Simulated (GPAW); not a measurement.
Crystal: SnTe3.

```xyz
4
Lattice="0.0000 3.8612 3.8612 3.8612 0.0000 3.8612 3.8612 3.8612 0.0000" Properties=species:S:1:pos:R:3 pbc="T T T"
Te    3.8612    3.8612    3.8612
Te    5.7918    5.7918    5.7918
Te    1.9306    1.9306    1.9306
Sn    0.0000    0.0000    0.0000
```

The cell comes from a database or a generator and needn't be the stable form of this composition.

| Quantity | Value |
| --- | --- |
| Program | GPAW 26.7.0 |
| Task | relaxation of cell and atoms |
| Functional | PBEsol |
| Dispersion | D3(BJ)+ATM |
| Potentials or basis | PAW data sets generated in the run's folder for this functional |
| Cutoff | 600 eV |
| Basis | pw |
| k mesh | 6 × 6 × 6 |
| Occupations | fermi-dirac, width 0.05 eV |
| Spin | no spin polarisation |

At the start: pressure -5.6 GPa; volume 28.78 Å³/atom.

Problem. Where does the relaxation end?

Solution. Over 5 steps the energy falls by 57.9 meV/atom and the volume is 25.73 Å³/atom (-10.6 %); space group Fm-3m (No. 225, to 0.05 Å).

Step by step:
```csv
step,energy change (eV),largest force (eV/Å),pressure (GPa),volume (Å³)
1,0.0000,0.0000,-5.56,115.13
2,-0.0403,0.0000,-5.15,113.91
3,-0.2279,0.0000,0.96,101.43
4,-0.2315,0.0000,-0.14,103.13
5,-0.2317,0.0000,0.00,102.90
```

Final structure:
```xyz
4
Lattice="0.0000 3.7194 3.7194 3.7194 0.0000 3.7194 3.7194 3.7194 0.0000" Properties=species:S:1:pos:R:3 pbc="T T T"
Te    3.7194    3.7194    3.7194
Te    5.5790    5.5790    5.5790
Te    1.8597    1.8597    1.8597
Sn    0.0000    0.0000    0.0000
```

Caveat: the real-space grid changes only in steps as the cell moves; pairwise dispersion overbinds metals, which lowers pressure and volume.

Cost: the GPAW run behind this (4 atoms in its input) needed 2.7 min of wall time on one thread of Arm Neoverse V1. The host was shared, so the time is rough.
